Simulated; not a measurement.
# GePt: a two-dimensional strain map, part 2 of 2

Aim: for GePt, map the energy over biaxial and axial strain.

DFT PBE, scalar-relativistic, plane waves, PAW. The steps go on from the part before.

## Step 11: At p = 0.080, q = 0.080

File input.yaml:

```yaml
crystal:
  lattice:
    - [6.2933059921, 0.0, 0.0]
    - [0.0, 4.0440802402, 0.0]
    - [0.0, 0.0, 6.6857886847]
  atoms:
    - { symbol: Ge, position: [0.8132301603, 0.75, 0.587491288] }
    - { symbol: Ge, position: [0.1867698397, 0.25, 0.412508712] }
    - { symbol: Ge, position: [0.6867698397, 0.25, 0.087491288] }
    - { symbol: Ge, position: [0.3132301603, 0.75, 0.912508712] }
    - { symbol: Pt, position: [0.001784021, 0.75, 0.1930138331] }
    - { symbol: Pt, position: [0.998215979, 0.25, 0.8069861669] }
    - { symbol: Pt, position: [0.498215979, 0.25, 0.6930138331] }
    - { symbol: Pt, position: [0.501784021, 0.75, 0.3069861669] }
basis:
  ecutwfc: 420
kpoints:
  mp_grid: { grid: [8, 10, 6] }
hamiltonian:
  xc: pbe
scf:
  occupations: { method: gaussian, width: 0.15 }
output:
  forces: true
  stress: true
  eigenvalues: true
```

Started as:

```
dft run input.yaml --threads 2 --pin off --max-ram 5120MiB --backend cpu --events-out ev --progress --plain --runs-dir out
```

The program printed (excerpt; [...] marks lines left out):

```text
Warning: RAYON_NUM_THREADS=2 ignored (pool sized by the plan → 2); use --threads N
[...]
Pseudopotentials: kind: paw
Pseudopotential: Ge, paw, valence charge 14, recommended cutoff 420 eV (normal), Ge.paw
Pseudopotential: Pt, paw, valence charge 18, recommended cutoff 420 eV (normal), Pt.paw
Functional definition: PBE
[...]
Crystal: 8 atoms, lattice volume = 170.158 Å³
Basis set: ecut = 420 eV, 3343 PW (Γ), exchange–correlation on 90×60×90 points (8 copies of the dense FFT grid, shifted against one another)
Bands: 77, of which v1, the nominal top of the filled ones, is band 64 counted from 1 (63 counted from 0)
Symmetry: 8 space group operations
Space group: Pnma (ITA 62), of the structure as read, at distance tolerance 5.5e-5 Å
k-points: 120 of 480
[...]
SCF iter   1: F=—  HF=-67273.014919 eV  |F-HF|=—  |Δ(HF+E_count)|=         —  Δρ=2.47e-3  dr2=6.37e-3  ethr=1.77e-3  ⟨swp⟩=5.5  Hψ=29388  notcnv=0  defer=19
[...]
SCF converged after 6 iterations
Free energy (F): -67273.018994 eV
[...]
E sigma→0 (E₀):  -67272.998734 eV
Entropy (-TS):   -0.040520 eV (-5.065 meV/atom)
Fermi energy:    12.048171 eV
[...]
--- Forces (eV/Å), atoms counted from 1 ---
  atom   1  Ge    -0.30315985     0.00000000    -0.04340196
  atom   2  Ge     0.30315985     0.00000000     0.04340196
  atom   3  Ge     0.30315985     0.00000000    -0.04340196
  atom   4  Ge    -0.30315985     0.00000000     0.04340196
  atom   5  Pt     0.38953644     0.00000000     0.26768077
  atom   6  Pt    -0.38953644     0.00000000    -0.26768077
  atom   7  Pt    -0.38953644     0.00000000     0.26768077
  atom   8  Pt     0.38953644     0.00000000    -0.26768077
[...]
--- Stress (GPa, compression-positive) ---
      -19.646486       0.000000       0.000000
        0.000000     -18.580816       0.000000
        0.000000       0.000000     -19.444257
  P = ⅓ Tr σ = -19.2239 GPa (-192.239 kbar)
--- Band table (eV; the first three rows and the last of 120) ---
[...]
```

Wall time 35 s (2 threads of Arm Neoverse V2, shared host); peak memory 1.2 GiB.

## Step 12: Point p = -0.080, q = -0.040

input.yaml, as its differences from that of step 11:

```diff
@@ -2,5 +2,5 @@
   lattice:
-    - [6.2933059921, 0.0, 0.0]
-    - [0.0, 4.0440802402, 0.0]
-    - [0.0, 0.0, 6.6857886847]
+    - [5.3609643637, 0.0, 0.0]
+    - [0.0, 3.4449572416, 0.0]
+    - [0.0, 0.0, 5.9429232753]
   atoms:
```

Started as:

```
dft run input.yaml --threads 2 --pin off --max-ram 5120MiB --backend cpu --events-out ev --progress --plain --runs-dir out
```

The program printed (excerpt; [...] marks lines left out):

```text
Warning: RAYON_NUM_THREADS=2 ignored (pool sized by the plan → 2); use --threads N
[...]
[... 4 set-up lines as earlier in the session ...]
[...]
Crystal: 8 atoms, lattice volume = 109.756 Å³
Basis set: ecut = 420 eV, 2165 PW (Γ), exchange–correlation on 72×48×80 points (8 copies of the dense FFT grid, shifted against one another)
Bands: 77, of which v1, the nominal top of the filled ones, is band 64 counted from 1 (63 counted from 0)
[... 1 set-up line as earlier in the session ...]
Space group: Pnma (ITA 62), of the structure as read, at distance tolerance 4.8e-5 Å
k-points: 120 of 480
[...]
SCF iter   1: F=—  HF=-67272.081288 eV  |F-HF|=—  |Δ(HF+E_count)|=         —  Δρ=5.50e-3  dr2=2.17e-2  ethr=1.77e-3  ⟨swp⟩=5.0  Hψ=31136  notcnv=0  defer=19
[...]
SCF converged after 7 iterations
Free energy (F): -67272.077663 eV
[...]
E sigma→0 (E₀):  -67272.067473 eV
Entropy (-TS):   -0.020379 eV (-2.547 meV/atom)
Fermi energy:    22.387717 eV
[...]
--- Forces (eV/Å), atoms counted from 1 ---
  atom   1  Ge     0.64004868     0.00000000    -0.42450502
  atom   2  Ge    -0.64004868    -0.00000000     0.42450502
  atom   3  Ge    -0.64004868    -0.00000000    -0.42450502
  atom   4  Ge     0.64004868     0.00000000     0.42450502
  atom   5  Pt    -0.65486356     0.00000000    -0.60727132
  atom   6  Pt     0.65486356     0.00000000     0.60727132
  atom   7  Pt     0.65486356     0.00000000    -0.60727132
  atom   8  Pt    -0.65486356     0.00000000     0.60727132
[...]
--- Stress (GPa, compression-positive) ---
       60.491422       0.000000       0.000000
        0.000000      57.895249       0.000000
        0.000000       0.000000      49.807198
  P = ⅓ Tr σ = 56.0646 GPa (560.646 kbar)
--- Band table (eV; the first three rows and the last of 120) ---
[...]
```

Run time: 22 s. Hardware: 2 threads of Arm Neoverse V2, shared host; peak memory 0.9 GiB.

## Step 13: At p = -0.080, q = 0.040

input.yaml, as its differences from that of step 12:

```diff
@@ -4,3 +4,3 @@
     - [0.0, 3.4449572416, 0.0]
-    - [0.0, 0.0, 5.9429232753]
+    - [0.0, 0.0, 6.4381668815]
   atoms:
```

Started as:

```
dft run input.yaml --threads 2 --pin off --max-ram 5120MiB --backend cpu --events-out ev --progress --plain --runs-dir out
```

The program printed (excerpt; [...] marks lines left out):

```text
[...]
SCF converged after 7 iterations
Free energy (F): -67273.896622 eV
[...]
E sigma→0 (E₀):  -67273.880502 eV
Entropy (-TS):   -0.032241 eV (-4.030 meV/atom)
Fermi energy:    20.182335 eV
[...]
--- Forces (eV/Å), atoms counted from 1 ---
  atom   1  Ge     0.25263954     0.00000000    -0.88950294
  atom   2  Ge    -0.25263954    -0.00000000     0.88950294
  atom   3  Ge    -0.25263954    -0.00000000    -0.88950294
  atom   4  Ge     0.25263954     0.00000000     0.88950294
  atom   5  Pt     0.00767332    -0.00000000    -0.47683427
  atom   6  Pt    -0.00767332     0.00000000     0.47683427
  atom   7  Pt    -0.00767332     0.00000000    -0.47683427
  atom   8  Pt     0.00767332    -0.00000000     0.47683427
[...]
--- Stress (GPa, compression-positive) ---
       35.836692       0.000000      -0.000000
        0.000000      35.821374      -0.000000
       -0.000000      -0.000000      17.406732
  P = ⅓ Tr σ = 29.6883 GPa (296.883 kbar)
--- Band table (eV; the first three rows and the last of 120) ---
[...]
```

Run time: 25 s. Hardware: 2 threads of Arm Neoverse V2, shared host; peak memory 0.94 GiB.

## Step 14: Point p = -0.040, q = -0.080

input.yaml, as its differences from that of step 13:

```diff
@@ -2,5 +2,5 @@
   lattice:
-    - [5.3609643637, 0.0, 0.0]
-    - [0.0, 3.4449572416, 0.0]
-    - [0.0, 0.0, 6.4381668815]
+    - [5.5940497708, 0.0, 0.0]
+    - [0.0, 3.5947379913, 0.0]
+    - [0.0, 0.0, 5.6953014721]
   atoms:
```

Started as:

```
dft run input.yaml --threads 2 --pin off --max-ram 5120MiB --backend cpu --events-out ev --progress --plain --runs-dir out
```

The program printed (excerpt; [...] marks lines left out):

```text
Warning: RAYON_NUM_THREADS=2 ignored (pool sized by the plan → 2); use --threads N
[...]
[... 4 set-up lines as earlier in the session ...]
[...]
Crystal: 8 atoms, lattice volume = 114.528 Å³
Basis set: ecut = 420 eV, 2229 PW (Γ), exchange–correlation on 80×50×80 points (8 copies of the dense FFT grid, shifted against one another)
Bands: 77, of which v1, the nominal top of the filled ones, is band 64 counted from 1 (63 counted from 0)
[... 1 set-up line as earlier in the session ...]
Space group: Pnma (ITA 62), of the structure as read, at distance tolerance 4.9e-5 Å
k-points: 120 of 480
[...]
SCF iter   1: F=—  HF=-67273.501025 eV  |F-HF|=—  |Δ(HF+E_count)|=         —  Δρ=3.80e-3  dr2=7.78e-3  ethr=1.77e-3  ⟨swp⟩=5.0  Hψ=30768  notcnv=0  defer=35
[...]
SCF converged after 7 iterations
Free energy (F): -67273.503525 eV
[...]
E sigma→0 (E₀):  -67273.492024 eV
Entropy (-TS):   -0.023002 eV (-2.875 meV/atom)
Fermi energy:    21.081381 eV
[...]
--- Forces (eV/Å), atoms counted from 1 ---
  atom   1  Ge     0.47521122     0.00000000     0.51981180
  atom   2  Ge    -0.47521122    -0.00000000    -0.51981180
  atom   3  Ge    -0.47521122    -0.00000000     0.51981180
  atom   4  Ge     0.47521122     0.00000000    -0.51981180
  atom   5  Pt    -0.71413903     0.00000000    -0.36823081
  atom   6  Pt     0.71413903    -0.00000000     0.36823081
  atom   7  Pt     0.71413903    -0.00000000    -0.36823081
  atom   8  Pt    -0.71413903    -0.00000000     0.36823081
[...]
--- Stress (GPa, compression-positive) ---
       38.841795      -0.000000      -0.000000
       -0.000000      35.759189       0.000000
       -0.000000       0.000000      45.488283
  P = ⅓ Tr σ = 40.0298 GPa (400.298 kbar)
--- Band table (eV; the first three rows and the last of 120) ---
[...]
```

It took 24 s on 2 threads of Arm Neoverse V2, shared host; peak memory 0.93 GiB.

## Step 15: At p = -0.040, q = 0.000

input.yaml, as its differences from that of step 14:

```diff
@@ -4,3 +4,3 @@
     - [0.0, 3.5947379913, 0.0]
-    - [0.0, 0.0, 5.6953014721]
+    - [0.0, 0.0, 6.1905450784]
   atoms:
```

Started as:

```
dft run input.yaml --threads 2 --pin off --max-ram 5120MiB --backend cpu --events-out ev --progress --plain --runs-dir out
```

The program printed (excerpt; [...] marks lines left out):

```text
[...]
SCF converged after 7 iterations
Free energy (F): -67275.191306 eV
[...]
E sigma→0 (E₀):  -67275.179674 eV
Entropy (-TS):   -0.023263 eV (-2.908 meV/atom)
Fermi energy:    18.945956 eV
[...]
--- Forces (eV/Å), atoms counted from 1 ---
  atom   1  Ge     0.14922001     0.00000000    -0.23725473
  atom   2  Ge    -0.14922001     0.00000000     0.23725473
  atom   3  Ge    -0.14922001     0.00000000    -0.23725473
  atom   4  Ge     0.14922001     0.00000000     0.23725473
  atom   5  Pt    -0.17329456     0.00000000    -0.22578194
  atom   6  Pt     0.17329456     0.00000000     0.22578194
  atom   7  Pt     0.17329456     0.00000000    -0.22578194
  atom   8  Pt    -0.17329456     0.00000000     0.22578194
[...]
--- Stress (GPa, compression-positive) ---
       18.189258       0.000000      -0.000000
        0.000000      17.949558       0.000000
       -0.000000       0.000000      11.957317
  P = ⅓ Tr σ = 16.0320 GPa (160.320 kbar)
--- Band table (eV; the first three rows and the last of 120) ---
[...]
```

Run time: 26 s. Hardware: 2 threads of Arm Neoverse V2, shared host; peak memory 0.97 GiB.

## Step 16: p = -0.040, q = 0.080

input.yaml, as its differences from that of step 15:

```diff
@@ -4,3 +4,3 @@
     - [0.0, 3.5947379913, 0.0]
-    - [0.0, 0.0, 6.1905450784]
+    - [0.0, 0.0, 6.6857886847]
   atoms:
```

Started as:

```
dft run input.yaml --threads 2 --pin off --max-ram 5120MiB --backend cpu --events-out ev --progress --plain --runs-dir out
```

The program printed (excerpt; [...] marks lines left out):

```text
[...]
SCF converged after 7 iterations
Free energy (F): -67275.312271 eV
[...]
E sigma→0 (E₀):  -67275.294394 eV
Entropy (-TS):   -0.035753 eV (-4.469 meV/atom)
Fermi energy:    17.051433 eV
[...]
--- Forces (eV/Å), atoms counted from 1 ---
  atom   1  Ge    -0.18676887     0.00000000    -0.41210889
  atom   2  Ge     0.18676887    -0.00000000     0.41210889
  atom   3  Ge     0.18676887    -0.00000000    -0.41210889
  atom   4  Ge    -0.18676887     0.00000000     0.41210889
  atom   5  Pt     0.17387358    -0.00000000    -0.15353705
  atom   6  Pt    -0.17387358     0.00000000     0.15353705
  atom   7  Pt    -0.17387358     0.00000000    -0.15353705
  atom   8  Pt     0.17387358    -0.00000000     0.15353705
[...]
--- Stress (GPa, compression-positive) ---
        5.112672       0.000000      -0.000000
        0.000000       6.769121       0.000000
       -0.000000       0.000000      -6.002050
  P = ⅓ Tr σ = 1.9599 GPa (19.599 kbar)
--- Band table (eV; the first three rows and the last of 120) ---
[...]
```

Run time: 27 s. Hardware: 2 threads of Arm Neoverse V2, shared host; peak memory 1 GiB.

## Step 17: p = 0.000, q = -0.040

input.yaml, as its differences from that of step 16:

```diff
@@ -2,5 +2,5 @@
   lattice:
-    - [5.5940497708, 0.0, 0.0]
-    - [0.0, 3.5947379913, 0.0]
-    - [0.0, 0.0, 6.6857886847]
+    - [5.8271351779, 0.0, 0.0]
+    - [0.0, 3.7445187409, 0.0]
+    - [0.0, 0.0, 5.9429232753]
   atoms:
@@ -26 +26,5 @@
   eigenvalues: true
+  write_density: true
+  write_potential: true
+  elf: true
+  volumetric_format: npy
```

Started as:

```
dft run input.yaml --threads 2 --pin off --max-ram 5120MiB --backend cpu --events-out ev --progress --plain --runs-dir out
```

The program printed:

```text
[... 32 lines left out ...]
SCF 1 converged in 7 iterations: F = -67275.568105 eV  dr2 = 2.31e-8
SCF converged after 7 iterations
Free energy (F): -67275.568105 eV
Harris-Foulkes:  -67275.568105 eV  (|F-HF|=1.99e-9)
Internal energy: -67275.542910 eV  (E = F + TS)
E sigma→0 (E₀):  -67275.555507 eV
Entropy (-TS):   -0.025196 eV (-3.149 meV/atom)
Fermi energy:    17.835471 eV
--- Per-component energies (eV) ---
  E_band       = -1070.750404
  E_kinetic    = 3008.224955
  E_local      = -15053.257952  (includes V_loc(G=0)·N_el)
  E_nonlocal   = 2473.178088
  E_hartree    = 6194.536063
  E_xc         = -1355.317857
  E_vxc        = -1478.042472  (∫ρ·V_xc dr)
  E_paw        = -45898.331965  (= ΣΔE_a)
  E_vpaw       = -2409.930535  (= ΣTr[D̂ρ^β])
  E_aug_tail   = 0.002020  (compensation charges beyond the density's cutoff)
  E_ewald      = -16644.576262
  E_smearing   = -0.025196  (= −TS)
  E_closure    = -0.000000  (closes the sum)
  Σ components = -67275.568105   (vs F -67275.568105, Δ=0.00e0)
--- Forces (eV/Å), atoms counted from 1 ---
  atom   1  Ge     0.15066425    -0.00000000     0.24278269
  atom   2  Ge    -0.15066425    -0.00000000    -0.24278269
  atom   3  Ge    -0.15066425     0.00000000     0.24278269
  atom   4  Ge     0.15066425     0.00000000    -0.24278269
  atom   5  Pt    -0.16454832     0.00000000    -0.07182425
  atom   6  Pt     0.16454832     0.00000000     0.07182425
  atom   7  Pt     0.16454832     0.00000000    -0.07182425
  atom   8  Pt    -0.16454832     0.00000000     0.07182425
  max |Σ_I F_I| component: 5.55e-17 eV/Å
--- Stress (GPa, compression-positive) ---
        6.159813       0.000000       0.000000
        0.000000       4.967127       0.000000
        0.000000       0.000000      10.754809
  P = ⅓ Tr σ = 7.2939 GPa (72.939 kbar)
--- Band table (eV; the first three rows and the last of 120) ---
  k-point 0: bands = ["-81.2468", "-81.2432", "-81.2427", "-81.2391", "-35.5979", "-35.5839", "-35.5693", "-35.5171", "-35.5153", "-35.4987", "-35.4888", "-35.4711", "-35.4565", "-35.4466", "-35.4353", "-35.4295", "-7.3083", "-7.3029", "-7.3006", "-7.2994", "-7.2896", "-7.2760", "-7.2685", "-7.2647", "-7.2614", "-7.2597", "-7.2539", "-7.2529", "-7.2502", "-7.2437", "-7.2436", "-7.2421", "-7.2421", "-7.2412", "-7.2386", "-7.2381", "4.7682", "7.9434", "7.9813", "8.9558", "10.3732", "10.4761", "11.8019", "12.0012", "12.1053", "12.2451", "12.4945", "12.9610", "12.9970", "13.0836", "13.5544", "13.8926", "13.9480", "14.5515", "14.6876", "14.8309", "14.9432", "14.9789", "15.1169", "15.1335", "15.5378", "16.2534", "16.3480", "16.9105", "18.5358", "18.8356", "20.8531", "21.0775", "21.1183", "21.5322", "22.3476", "23.1061", "23.1962", "23.8219", "23.9081", "23.9805", "25.1199"]
  k-point 1: bands = ["-81.2467", "-81.2440", "-81.2419", "-81.2392", "-35.5972", "-35.5858", "-35.5659", "-35.5273", "-35.5054", "-35.4980", "-35.4895", "-35.4730", "-35.4558", "-35.4472", "-35.4348", "-35.4299", "-7.3076", "-7.3024", "-7.3009", "-7.2992", "-7.2886", "-7.2768", "-7.2674", "-7.2642", "-7.2616", "-7.2603", "-7.2549", "-7.2539", "-7.2507", "-7.2448", "-7.2438", "-7.2427", "-7.2413", "-7.2400", "-7.2396", "-7.2370", "4.8966", "7.4101", "8.2555", "8.9094", "10.0164", "11.2735", "11.7767", "12.0710", "12.1519", "12.3032", "12.4515", "12.8403", "13.0687", "13.0695", "13.4582", "13.5959", "13.8859", "14.4952", "14.6051", "14.6429", "14.6956", "14.7976", "15.1142", "15.1670", "16.0234", "16.1723", "16.8535", "16.9252", "18.8519", "18.9141", "20.6148", "20.7075", "21.3703", "21.8030", "22.2175", "22.6717", "23.3985", "23.8752", "23.9578", "24.6147", "24.7629"]
  k-point 2: bands = ["-81.2463", "-81.2449", "-81.2410", "-81.2396", "-35.5953", "-35.5893", "-35.5584", "-35.5383", "-35.4964", "-35.4952", "-35.4915", "-35.4783", "-35.4538", "-35.4489", "-35.4337", "-35.4309", "-7.3058", "-7.3018", "-7.3011", "-7.2991", "-7.2859", "-7.2791", "-7.2644", "-7.2627", "-7.2620", "-7.2616", "-7.2573", "-7.2566", "-7.2512", "-7.2480", "-7.2438", "-7.2417", "-7.2409", "-7.2395", "-7.2389", "-7.2367", "5.2743", "6.6355", "8.4497", "8.7871", "10.2098", "11.5499", "12.0078", "12.2287", "12.2418", "12.2679", "12.4298", "12.4461", "13.0777", "13.2266", "13.2791", "13.6107", "13.7906", "14.0811", "14.3863", "14.4255", "14.5763", "14.7822", "15.0372", "15.5190", "15.6955", "16.2749", "17.2266", "17.8700", "18.8994", "19.2158", "19.9279", "20.2213", "21.8647", "21.9418", "22.4135", "23.3523", "23.5619", "23.6308", "24.4648", "24.7193", "24.7426"]
  k-point 119: bands = ["-81.2429", "-81.2429", "-81.2429", "-81.2429", "-35.5665", "-35.5665", "-35.5665", "-35.5665", "-35.4908", "-35.4908", "-35.4908", "-35.4908", "-35.4509", "-35.4509", "-35.4509", "-35.4509", "-7.2967", "-7.2967", "-7.2967", "-7.2967", "-7.2798", "-7.2798", "-7.2798", "-7.2798", "-7.2556", "-7.2556", "-7.2556", "-7.2556", "-7.2444", "-7.2444", "-7.2444", "-7.2444", "-7.2352", "-7.2352", "-7.2352", "-7.2352", "7.9279", "7.9279", "7.9279", "7.9279", "10.8846", "10.8846", "10.8846", "10.8846", "12.7084", "12.7084", "12.7084", "12.7084", "13.3849", "13.3849", "13.3849", "13.3849", "14.3496", "14.3496", "14.3496", "14.3496", "14.8129", "14.8129", "14.8129", "14.8129", "15.3949", "15.3949", "15.3949", "15.3949", "20.3806", "20.3806", "20.3806", "20.3806", "21.1870", "21.1870", "21.1870", "21.1870", "22.4836", "22.4836", "22.4836", "22.4836", "25.6672"]
```

Run time: 36 s. Hardware: 2 threads of Arm Neoverse V2, shared host; peak memory 0.98 GiB.

Density in a lattice plane of the grid's cell (edges 5.83 and 5.94 Å, at 0.250 of the third edge), which holds Ge and Pt.

Ten even steps from ' ' (0.04 e/Å³) to '@' (41.84 e/Å³):
```
                                                
....                                          ..
::::..                                      ..::
::::..                  ..                  ..::
::....              ....::....              ....
..                  ..::::::..                  
                    ..::::::..                  
                      ......                    
                                                
                                                
      ::**++::                                  
      --@@@@--                                  
      ..::::..                                  
                                                
                                                
                                                
                              ..::::..          
                              --@@@@--          
                              ::**++::          
                                                
```
Columns run along the first of these edges and rows up along the second, over one cell in 24 and 20 even steps from the bottom left corner. Atoms in the plane (fractional): Ge at (0.19, 0.41), Ge at (0.69, 0.09), Pt at (1.00, 0.81), Pt at (0.50, 0.69).

ELF in the same plane.

Values, 12 rows by 12 columns:
```
0.59 0.50 0.31 0.21 0.20 0.28 0.37 0.45 0.42 0.43 0.37 0.44
0.67 0.64 0.34 0.23 0.26 0.38 0.46 0.33 0.28 0.30 0.34 0.64
0.67 0.59 0.26 0.23 0.30 0.63 0.67 0.59 0.26 0.23 0.30 0.63
0.46 0.33 0.28 0.30 0.34 0.64 0.67 0.64 0.34 0.23 0.26 0.38
0.37 0.45 0.42 0.43 0.37 0.44 0.59 0.50 0.31 0.21 0.20 0.28
0.36 0.34 0.15 0.26 0.43 0.30 0.25 0.27 0.21 0.10 0.07 0.16
0.33 0.22 0.01 0.06 0.37 0.35 0.19 0.14 0.09 0.04 0.03 0.12
0.37 0.34 0.11 0.21 0.34 0.26 0.15 0.17 0.19 0.13 0.07 0.14
0.25 0.38 0.36 0.32 0.26 0.17 0.25 0.38 0.36 0.32 0.26 0.17
0.15 0.17 0.19 0.13 0.07 0.14 0.37 0.34 0.11 0.21 0.34 0.26
0.19 0.14 0.09 0.04 0.03 0.12 0.33 0.22 0.01 0.06 0.37 0.35
0.25 0.27 0.21 0.10 0.07 0.16 0.36 0.34 0.15 0.26 0.43 0.30
```
Columns run along the first of these edges and rows up along the second, over one cell in 12 and 12 even steps from the bottom left corner. Atoms in the plane (fractional): Ge at (0.19, 0.41), Ge at (0.69, 0.09), Pt at (1.00, 0.81), Pt at (0.50, 0.69).

Both are smooth fields of the valence electrons: close to the nuclei they are not physical.

Outside the cores ELF peaks at 0.49 on the Ge–Pt line, 1.1 Å from Ge.

## Step 18: Results of the scan

Energy above the undisturbed cell in meV/atom; points alike by symmetry are filled in, and a dash was not computed:

| p \ q | -0.080 | -0.040 | 0.000 | 0.040 | 0.080 |
| --- | --- | --- | --- | --- | --- |
| -0.080 | 677.9 | 457.6 | 315.2 | 230.2 | 186.8 |
| -0.040 | 279.3 | – | 68.3 | – | 53.2 |
| 0.000 | 95.8 | 21.2 | 0.0 | – | 64.5 |
| 0.040 | – | – | – | – | – |
| 0.080 | 116.9 | – | 178.4 | – | 339.9 |

Pressure in GPa:

```csv
p \ q,-0.080,-0.040,0.000,0.040,0.080
-0.080,74.9,56.1,41.3,29.7,20.5
-0.040,40.0,–,16.0,–,2.0
0.000,17.1,7.3,0.0,–,-9.4
0.040,–,–,–,–,–
0.080,-7.0,–,-15.4,–,-19.2
```

## Step 19: Summary of results

This closing draws on all 2 parts.

| quantity | value |
| --- | --- |
| highest point | 677.9 meV/atom at (p, q) = (-0.080, -0.080) |
| lowest point away from the origin | 21.2 meV/atom at (0.000, -0.040) |

**Reading.** No computed point lies below the origin. At |p| = |q| = 0.080, points where p and q have the same sign cost 508.9 meV/atom on average, those of opposite sign 151.9: stretching in the plane is cheaper with a contraction along z. The runs treat Pt without spin-orbit coupling.
